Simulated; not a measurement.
# NiI2 (R-3m): local probes and further properties, part 2 of 4

Aim: for NiI2 (R-3m) in the cell below, make these runs: field gradients and densities at the nuclei; the cell as listed in the source, atoms relaxed; band edges over the zone; levels beside the band edges.

DFT PBE+U (U_eff = 6.2 eV on Ni 3d), scalar-relativistic, plane waves, PAW. The steps go on from the part before. The runs add the D3(BJ) dispersion term to the functional named.

**3. The cell as listed in the source**

The COD entry's cell or inner coordinates are ideal or old and differ from later refinements, so a difference from it is no clean test against experiment.

The input, input.yaml:

```yaml
crystal:
  lattice:
    - [1.946, -1.1235236239, 13.0893333334]
    - [0.0, 2.2470472476, 13.0893333334]
    - [-1.946, -1.1235236239, 13.0893333334]
  atoms:
    - { symbol: Ni, position: [0.0, 0.0, 0.0], spin: 1.68 }
    - { symbol: I, position: [0.1270281653, 0.1270281653, 0.1270281653] }
    - { symbol: I, position: [0.3729718809, 0.3729718809, 0.3729718809] }
    - { symbol: Ni, position: [0.5, 0.5, 0.5], spin: -1.68 }
    - { symbol: I, position: [0.6270281191, 0.6270281191, 0.6270281191] }
    - { symbol: I, position: [0.8729718347, 0.8729718347, 0.8729718347] }
basis:
  ecutwfc: 420
  ecutrho_ratio: 4
kpoints:
  mp_grid: { grid: [8, 8, 8] }
hamiltonian:
  xc: pbe
  hubbard:
    sites:
      - { species: Ni, l: d, u_eff: 6.2, starting_ns: start.occupation_matrices }
    ns_hold: { iters: 6 }
  dispersion: d3bj
scf:
  occupations: { method: gaussian, width: 0.05 }
  lower_state_search: "off"
output:
  forces: true
  stress: true
  eigenvalues: true
  populations: true
  efg:
    contact_densities: true
    quadrupole_moments_barn: { I: -0.68822, Ni: 0.162 }
magnetization:
  spin_polarized: true
relax:
  f_tol: 0.01
  max_steps: 40
```

start.occupation_matrices holds the open shells' occupation matrices from the neighbouring geometry.

On the command line:

```console
dft run input.yaml --threads 4 --pin off --max-ram 10240MiB --backend cpu --events-out ev --progress --plain --runs-dir out
```

The program printed:

```text
Warning: output.stress: scf.convergence.dr2_threshold = 1e-7 eV (the SCF's general default) is looser than the 6e-10 eV advised for a printed stress (1e-10 eV for each atom of the cell: 6). What an SCF threshold leaves in a stress goes as its square root, and in the free energy as the threshold itself, and one threshold admits the most on a small cell: of the crystals measured, under no hybrid functional and no lock of the moments, on runs that ended without the residual-converged pass, on stresses that held no estimate of that error, the worst erred by over 100 MPa in a component at 1e-7 eV an atom and by under 5 at 1e-10. Every solve of this run answers to scf.convergence.dr2_threshold, and the tensor of one is reported: a single SCF on the reported geometry and on this run's grids (its basis.xc_grid and basis.ecutrho_ratio typed), with scf.convergence.dr2_threshold at 6e-10 eV or tighter, prints it and tightens no other solve. Else set scf.convergence.dr2_threshold to 6e-10 eV or tighter. The threshold is an SCF's pass mark: one that does not reach it within its budget of iterations ends unconverged, or closes short of it on a stop that the run arms, and scf.convergence.dr2_threshold's page says what that costs each kind of run
Warning: RAYON_NUM_THREADS=4 ignored (pool sized by the plan → 4); use --threads N
Ni: projections on atomic orbitals take those of the free atom [Ne] 3s2 3p6 3d8 4s2, of charge +0.00 (hamiltonian.pseudopotentials.projection_atoms); the dataset's partial waves leave at most 1.6e-6 of an orbital's norm unspanned inside its sphere
I: projections on atomic orbitals take those of the free atom [Kr] 4d10 5s2 5p5, of charge +0.00 (hamiltonian.pseudopotentials.projection_atoms); the dataset's partial waves leave at most 9.4e-6 of an orbital's norm unspanned inside its sphere
hamiltonian.hubbard.sites[].starting_ns: atoms 0, 3 take their starting occupation matrices from start.occupation_matrices, whose run converged (SHA-256 )
I: output.efg is read without spin–orbit coupling, which moves field gradients at and beside such atoms by some per cent and up to a factor of two; PAW files take it under magnetization.noncollinear and magnetization.spin_orbit
Engine: dft, x86_64-unknown-linux-gnu
Pseudopotentials: kind: paw
Pseudopotential: Ni, paw, valence charge 18, recommended cutoff 420 eV (normal), Ni.paw
Pseudopotential: I, paw, valence charge 17, recommended cutoff 420 eV (normal), I.paw
Functional definition: PBE
  parameter kappa = 0.804
  parameter beta = 0.06672455060314922
  exchange = pbe_x(kappa = kappa, mu = beta*pi^2/3)
  correlation = pbe_c(beta = beta)
Crystal: 6 atoms, lattice volume = 171.709 Å³
Basis set: ecut = 420 eV, 3385 PW (Γ), exchange–correlation on 180×180×180 points (8 copies of the dense FFT grid, shifted against one another)
Bands: 65, of which v1, the nominal top of the filled ones, is band 52 counted from 1 (51 counted from 0)
Symmetry: 12 space group operations
Space group: R-3m (ITA 166), of the structure as read, at distance tolerance 5.6e-5 Å
Magnetic group: BNS 166.102 (UNI 1332), of the structure as read, at distance tolerance 5.6e-5 Å
k-points: 65 of 512
Non-local potential: Ni, projectors of the file, l = 0: 3, l = 1: 2, l = 2: 3, l = 3: 1
Non-local potential: I, projectors of the file, l = 0: 2, l = 1: 2, l = 2: 2, l = 3: 2
PAW form: soft (Blöchl's): semilocal exchange-correlation on the pseudo side does not see the compensation charge
PAW one-centre angular grid: Ni, 590 points (default); XC on 64 Gauss nodes
PAW one-centre angular grid: I, 590 points (default); XC on 64 Gauss nodes
Initial density: superposition of atomic densities (chi_scale 0.1, normalization cell, long waves kept (reshape's long-wave potential 0.10 eV rms))
Starting moments: Σ|m| = 3.36 μB on 2 of 6 sites
Starting magnetic order: antiferromagnet; a translation exchanges its spin sublattices: spin-degenerate at every k-point
Initial wavefunctions: pseudopotential atomic-orbital guess
Functional: x = pbe(κ = 0.804, μ = 0.2195149727645171), c = pbe(β = 0.06672455060314922)
WARN: the translation (0.5, 0.5, 0.5) carries every atom to within crystal.symmetry.tolerance of an atom of its element with the starting moment reversed, but both spin channels are solved: site 2 translated lies 8.00e-8 (fractional; 1.81e-6 Å) from site 5 (counted from 0 in this solve's list of atoms, which can differ from the deck's where the deck declares a space group, asks for a supercell or sets defects), and one channel is solved only where every such distance is under 5.68e-14 (fractional). A two-channel solve makes about twice the Hamiltonian applications of a one-channel solve. Where the deck types every atom, coordinates typed digit for digit as the partner's plus the translation, between 0 and 1 (0.2553 and 0.7553), lie under that distance; relaxed ones, or ones converted from Cartesian, may not. crystal.symmetry.spin_inversion_symmetry: false solves both channels without this notice (see the input reference for what else it changes)
SCF iter   1: F=—  HF=-41740.698126 eV  |F-HF|=—  |Δ(HF+E_count)|=         —  Δρ=1.30e-1 (↑1.30e-1 ↓1.30e-1)  dr2=8.86e1  dr2_m=8.19e0  M=0.000 μB ∫|m|=1.116 μB  β_m=0.30  ethr=3.10e-3  ⟨swp⟩=7.1  Hψ=33871  notcnv=0  defer=146
preconditioner: auto → Kerker (q_TF=auto, 2.510 Å⁻¹)  [metal: Δε(μ)=0.005 eV  Ē_g=11.843 eV  σ=0.050 eV  W_gap=0.06  n_scr=52 (ndim 8)  ℏωp=19.6 eV  f_vac=0.072  D(μ)=9.59/eV (n_scr^D=78)]
spin=Collinear: Kerker preconditioning applied to the charge; magnetization (m = ρ↑ − ρ↓) channel mixes plain (no charge-response kernel on spin).
SCF iter   2: F=—  HF=-41731.827205 eV  |F-HF|=—  |Δ(HF+E_count)|=    8.87e0  Δρ=4.65e-2 (↑4.65e-2 ↓4.65e-2)  dr2=4.53e0  dr2_m=1.12e0  M=0.000 μB ∫|m|=3.903 μB  β_m=1.00  ethr=3.10e-3  ⟨swp⟩=4.0  Hψ=21190  notcnv=0  defer=892
preconditioner: auto → Resta (q_TF=auto, 2.510 Å⁻¹)  ε∞=4.4  [insulator: Δε(μ)=0.990 eV  Ē_g=10.593 eV  σ=0.050 eV  W_gap=1.00  n_scr=52 (ndim 8)  ℏωp=19.6 eV  f_vac=0.060  D(μ)=0.00/eV (n_scr^D=0)  ε∞_Penn≈4.4]
spin=Collinear: Resta preconditioning applied to the charge; magnetization (m = ρ↑ − ρ↓) channel mixes plain (no charge-response kernel on spin).
SCF iter   3: F=—  HF=-41730.256090 eV  |F-HF|=—  |Δ(HF+E_count)|=    1.57e0  Δρ=1.61e-2 (↑1.61e-2 ↓1.61e-2)  dr2=1.57e0  dr2_m=1.58e-2  M=0.000 μB ∫|m|=3.952 μB  β_m=0.30  ethr=3.10e-3  ⟨swp⟩=3.1  Hψ=17402  notcnv=0  defer=1100
SCF iter   4: F=—  HF=-41730.306418 eV  |F-HF|=—  |Δ(HF+E_count)|=   5.03e-2  Δρ=6.27e-3 (↑6.27e-3 ↓6.27e-3)  dr2=1.25e-1  dr2_m=1.10e-2  M=0.000 μB ∫|m|=3.977 μB  β_m=1.00  ethr=1.51e-3  ⟨swp⟩=3.0  Hψ=17008  notcnv=0  defer=1100
SCF iter   5: F=—  HF=-41730.578382 eV  |F-HF|=—  |Δ(HF+E_count)|=   2.72e-1  Δρ=1.24e-2 (↑1.24e-2 ↓1.24e-2)  dr2=6.18e-1  dr2_m=8.14e-2  M=0.000 μB ∫|m|=4.039 μB  β_m=1.00  ethr=1.21e-4  ⟨swp⟩=3.0  Hψ=15747  notcnv=0  defer=1096
SCF iter   6: F=—  HF=-41730.571312 eV  |F-HF|=—  |Δ(HF+E_count)|=   7.07e-3  Δρ=4.41e-3 (↑4.41e-3 ↓4.41e-3)  dr2=1.16e-1  dr2_m=2.26e-3  M=0.000 μB ∫|m|=4.020 μB  β_m=0.30  ethr=1.21e-4  ⟨swp⟩=2.6  Hψ=12598  notcnv=0  defer=1096
SCF iter   7: F=—  HF=-41730.655947 eV  |F-HF|=—  |Δ(HF+E_count)|=   8.46e-2  Δρ=3.28e-3 (↑3.28e-3 ↓3.28e-3)  dr2=1.29e-2  dr2_m=1.25e-2  M=0.000 μB ∫|m|=4.009 μB  β_m=0.30  ethr=1.12e-4  ⟨swp⟩=2.4  Hψ=11125  notcnv=0  defer=1096
Mixer restart at iter 7: flushing history
spin-set hold released at iteration 7 (site moments contracting): the magnetisation degrees of freedom join the quasi-Newton model from the next iteration; the mixer history was flushed
SCF iter   8: F=—  HF=-41730.705407 eV  |F-HF|=—  |Δ(HF+E_count)|=         —  Δρ=1.58e-3 (↑1.58e-3 ↓1.58e-3)  dr2=8.00e-4  dr2_m=3.65e-3  M=0.000 μB ∫|m|=4.015 μB  β_m=0.30  ethr=1.24e-5  ⟨swp⟩=2.0  Hψ=16288  notcnv=0  defer=1096
SCF iter   9: F=—  HF=-41730.730748 eV  |F-HF|=—  |Δ(HF+E_count)|=   2.53e-2  Δρ=1.20e-3 (↑1.20e-3 ↓1.20e-3)  dr2=8.29e-4  dr2_m=1.94e-3  M=0.000 μB ∫|m|=4.016 μB  β_m=0.65  ethr=7.69e-7  ⟨swp⟩=2.0  Hψ=14374  notcnv=0  defer=1096
SCF iter  10: F=—  HF=-41730.757266 eV  |F-HF|=—  |Δ(HF+E_count)|=   2.65e-2  Δρ=1.08e-3 (↑1.08e-3 ↓1.08e-3)  dr2=4.53e-3  dr2_m=4.07e-4  M=0.000 μB ∫|m|=4.026 μB  β_m=0.47  ethr=7.69e-7  ⟨swp⟩=2.4  Hψ=14663  notcnv=0  defer=1096
SCF iter  11: F=—  HF=-41730.756514 eV  |F-HF|=—  |Δ(HF+E_count)|=   7.52e-4  Δρ=1.60e-4 (↑1.60e-4 ↓1.60e-4)  dr2=4.10e-5  dr2_m=3.14e-5  M=0.000 μB ∫|m|=4.024 μB  β_m=0.73  ethr=7.69e-7  ⟨swp⟩=2.0  Hψ=14374  notcnv=0  defer=1096
SCF iter  12: F=—  HF=-41730.756583 eV  |F-HF|=—  |Δ(HF+E_count)|=   6.86e-5  Δρ=1.18e-4 (↑1.18e-4 ↓1.18e-4)  dr2=3.89e-5  dr2_m=1.18e-5  M=0.000 μB ∫|m|=4.025 μB  β_m=0.87  ethr=3.94e-8  ⟨swp⟩=2.0  Hψ=10474  notcnv=0  defer=1096
SCF iter  13: F=—  HF=-41730.756606 eV  |F-HF|=—  |Δ(HF+E_count)|=   2.33e-5  Δρ=6.14e-5 (↑6.13e-5 ↓6.14e-5)  dr2=1.62e-5  dr2_m=1.22e-6  M=0.000 μB ∫|m|=4.025 μB  β_m=0.93  ethr=3.74e-8  ⟨swp⟩=2.0  Hψ=9916  notcnv=0  defer=1096
SCF iter  14: F=—  HF=-41730.756607 eV  |F-HF|=—  |Δ(HF+E_count)|=   1.10e-6  Δρ=3.10e-5 (↑3.02e-5 ↓3.10e-5)  dr2=3.54e-6  dr2_m=5.48e-7  M=0.000 μB ∫|m|=4.025 μB  β_m=0.97  ethr=1.56e-8  ⟨swp⟩=2.0  Hψ=13854  notcnv=0  defer=1096
SCF iter  15: F=-41730.756606 eV  HF=-41730.756607 eV  |F-HF|=1.49e-6  |Δ(HF+E_count)|=   4.92e-7  Δρ=2.10e-5 (↑2.10e-5 ↓1.79e-5)  dr2=1.25e-6  dr2_m=8.85e-8  M=0.000 μB ∫|m|=4.025 μB  ethr=2.40e-9  ⟨swp⟩=14.2  Hψ=43980  notcnv=0
SCF 1 converged in 15 iterations: F = -41730.756606 eV  dr2 = 1.25e-6
relax step   1: F+E_penalty+E_count = -41730.75660592 eV  Δ(F+E_penalty+E_count) = +0.000e0 eV  max|allowed force component| = 1.461e-1 eV/Å  Δτ_max = 0.0000 Å  (15 SCF iters, dr2 threshold 2.50e-6 eV, accepted)
[... 26 lines left out ...]
relax step   2: F+E_penalty+E_count = -41730.74831325 eV  Δ(F+E_penalty+E_count) = +8.293e-3 eV  max|allowed force component| = 2.252e-1 eV/Å  Δτ_max = 0.0498 Å  (16 SCF iters, dr2 threshold 1.33e-6 eV, rejected (line search))
[... 22 lines left out ...]
relax step   3: F+E_penalty+E_count = -41730.76217948 eV  Δ(F+E_penalty+E_count) = -5.574e-3 eV  max|allowed force component| = 5.636e-3 eV/Å  Δτ_max = 0.0199 Å  (17 SCF iters, accepted)
SCF converged after 17 iterations
Magnetization: 0.0000 μB (52.0000 up, 52.0000 down)
Absolute magnetization: 4.0195 μB (∫|ρ↑−ρ↓|, with the PAW one-centre terms)
Spin contamination: 1.9932 ħ² per cell (⟨S²⟩ above its minimum at these occupations)
Per-site moments (μB) at R_I (Å): [(1.5117139791209209, 1.132266586258368), (-0.14067117556650224, 1.1322660131782523), (0.1406768588907146, 1.132266586258368), (-1.5117318914834885, 1.13226601317825), (0.14067685889071677, 1.1322665862583698), (-0.14067117556650138, 1.13226601317825)]
Free energy (F): -41730.762179 eV
Harris-Foulkes:  -41730.762179 eV  (|F-HF|=1.21e-8)
Internal energy: -41730.762179 eV  (E = F + TS)
E sigma→0 (E₀):  -41730.762179 eV
Fermi energy:    8.791993 eV
--- Per-component energies (eV) ---
  E_band       = -2358.475046
  E_kinetic    = 1310.122677
  E_local      = -18406.289173  (includes V_loc(G=0)·N_el)
  E_nonlocal   = 920.861141
  E_hartree    = 8658.571562
  E_xc         = -677.165906
  E_vxc        = -726.807442  (∫ρ·V_xc dr)
  E_hubbard    = 2.587162  (on-site DFT+U / exact-exchange correction)
  E_vhub       = -47.452774  (the Hubbard potential's part of the band-sum identity)
  E_paw        = -22531.003321  (= ΣΔE_a)
  E_vpaw       = -2726.056845  (= ΣTr[D̂ρ^β])
  E_aug_tail   = 0.000953  (compensation charges beyond the density's cutoff)
  E_ewald      = -11006.304330
  E_disp       = -2.142945  (pairwise vdW)
  E_smearing   = -0.000000  (= −TS)
  E_closure    = 0.000000  (closes the sum)
  Σ components = -41730.762179   (vs F -41730.762179, Δ=0.00e0)
--- Specified on-site occupations, and those of the state reported ---
  electrons in the specified blocks: 16.9486 specified, 16.9765 found
  site 0 (l=d) ↓: largest change of an orbital's occupation 0.0101; electrons 3.4876 specified, 3.5028 found; spectral distance 0.0116
  site 3 (l=d) ↑: largest change of an orbital's occupation 0.0101; electrons 3.4876 specified, 3.5028 found; spectral distance 0.0116
  site 3 (l=d) ↓: largest change of an orbital's occupation 0.0003; electrons 4.9867 specified, 4.9854 found; spectral distance 0.0006
  site 0 (l=d) ↑: largest change of an orbital's occupation 0.0003; electrons 4.9867 specified, 4.9854 found; spectral distance 0.0006
--- Forces (eV/Å), atoms counted from 1 ---
  atom   1  Ni     0.00000000     0.00000000     0.00000000
  atom   2  I      0.00000000    -0.00000000     0.00560486
  atom   3  I     -0.00000000     0.00000000    -0.00563623
  atom   4  Ni     0.00000000     0.00000000     0.00000000
  atom   5  I      0.00000000    -0.00000000     0.00563623
  atom   6  I     -0.00000000     0.00000000    -0.00560486
  max |Σ_I F_I| component: 1.16e-18 eV/Å
--- Stress (GPa, compression-positive) ---
        1.386795       0.000000       0.000000
       -0.000000       1.386795       0.000000
        0.000000       0.000000       0.301641
  P = ⅓ Tr σ = 1.0251 GPa (10.251 kbar)
--- PAW observables at the nuclei: V_zz in 10²¹ V/m², potentials from the cell's mean, atoms counted from 1 ---
  atom   1  Ni V_zz =    +0.910141   η = 0.0000   by run symmetry: allowed   C_q = +3.5652 MHz
            electrostatic potential = -3566.734811 V   contact ρ = 130392.298778 e/Å³   contact ρ_s (e/Å³): all electrons -1.748450, valence +2.570088
  atom   2  I  V_zz =    -4.964721   η = 0.0000   by run symmetry: allowed   C_q = +82.6183 MHz
            electrostatic potential = -8889.500661 V   contact ρ = 1603935.842626 e/Å³   contact ρ_s (e/Å³): all electrons -2.388889, valence -2.328596
  atom   3  I  V_zz =    -4.964723   η = 0.0000   by run symmetry: allowed   C_q = +82.6184 MHz
            electrostatic potential = -8889.500711 V   contact ρ = 1603935.842968 e/Å³   contact ρ_s (e/Å³): all electrons +2.388851, valence +2.328555
  atom   4  Ni V_zz =    +0.910129   η = 0.0000   by run symmetry: allowed   C_q = +3.5651 MHz
            electrostatic potential = -3566.733175 V   contact ρ = 130392.299499 e/Å³   contact ρ_s (e/Å³): all electrons +1.748526, valence -2.570058
  atom   5  I  V_zz =    -4.964723   η = 0.0000   by run symmetry: allowed   C_q = +82.6184 MHz
            electrostatic potential = -8889.500711 V   contact ρ = 1603935.842968 e/Å³   contact ρ_s (e/Å³): all electrons +2.388851, valence +2.328555
  atom   6  I  V_zz =    -4.964721   η = 0.0000   by run symmetry: allowed   C_q = +82.6183 MHz
            electrostatic potential = -8889.500661 V   contact ρ = 1603935.842626 e/Å³   contact ρ_s (e/Å³): all electrons -2.388889, valence -2.328596
--- Band table (eV; the first three rows and the last of 130) ---
  k-point 0 ↑: bands = ["-96.6002", "-94.7118", "-57.0084", "-56.9580", "-56.9580", "-55.1413", "-55.1262", "-55.1262", "-36.3128", "-36.3128", "-36.3126", "-36.3126", "-36.2978", "-36.2978", "-36.2963", "-36.2963", "-36.2932", "-36.2926", "-36.2803", "-36.2803", "-36.2802", "-36.2802", "-36.2683", "-36.2683", "-36.2671", "-36.2671", "-36.2633", "-36.2627", "-5.1527", "-4.8940", "-4.3816", "-4.0303", "1.2783", "1.2783", "2.0737", "2.4395", "2.4395", "2.7336", "3.2693", "3.2693", "3.9781", "4.9904", "5.8863", "6.7797", "6.7797", "7.7458", "7.7458", "7.8564", "7.9720", "7.9720", "8.1010", "8.1010", "10.0138", "10.0138", "12.1254", "12.9218", "13.2138", "13.3874", "14.7096", "14.7096", "14.9797", "14.9797", "16.5866", "16.7681", "16.9116"]
[... 3 lines left out ...]
Occupation matrices written to <dir>
--- Relaxed structure (3 steps of the walk, 2 accepted, 0 SCFs on fresh bases) ---
  F+E_penalty+E_count = -41730.76217948 eV   max|allowed force component| = 5.636e-3 eV/Å
  atoms:
    - { symbol: Ni, position: [-1.4725505720721352e-20, -1.4725505721844792e-20, -1.4725505720721385e-20] }
    - { symbol: I, position: [0.12652082402903417, 0.12652082402903414, 0.12652082402903417] }
    - { symbol: I, position: [0.3734792375733529, 0.37347923757335283, 0.3734792375733529] }
    - { symbol: Ni, position: [0.5, 0.5, 0.5] }
    - { symbol: I, position: [0.6265207624266471, 0.6265207624266471, 0.6265207624266471] }
    - { symbol: I, position: [0.8734791759709656, 0.8734791759709656, 0.8734791759709656] }
--- Löwdin populations: 6 sites ---
  site symbol       q [e]    m [muB]
     0     Ni     17.1716     1.4650
     1      I     17.3012    -0.2567
     2      I     17.3012     0.2567
     3     Ni     17.1715    -1.4650
     4      I     17.3012     0.2567
     5      I     17.3012    -0.2567
  spilling = 0.004347 (of n_electrons = 104.000000)
```

It took 1.7 min on 4 threads of AMD EPYC 7B13 (Zen 3), shared host; peak memory 2.3 GiB.

The steps of the relaxation:

```
step  energy from step 1 (meV/atom)  largest force component (eV/Å)
   1                            0.0                           0.146
   2                            1.4                           0.225
   3                           -0.9                           0.006
```

Step 1 is the start. Step 2 was tried and not accepted.

Result: volume 28.618 Å³/atom, pressure 1.03 GPa, gap on the mesh 1.32 eV, moments in the atoms' spheres Ni 1.51, -1.51; I -0.14, 0.14 μB.

```
site  Vzz (10²¹ V/m²)     η  isotope  CQ (MHz)
 Ni1            0.910  0.00     61Ni      3.57
  I2           -4.965  0.00     127I     82.62
  I3           -4.965  0.00     127I     82.62
 Ni4            0.910  0.00     61Ni      3.57
  I5           -4.965  0.00     127I     82.62
  I6           -4.965  0.00     127I     82.62
```

[end of part 2 of 4]
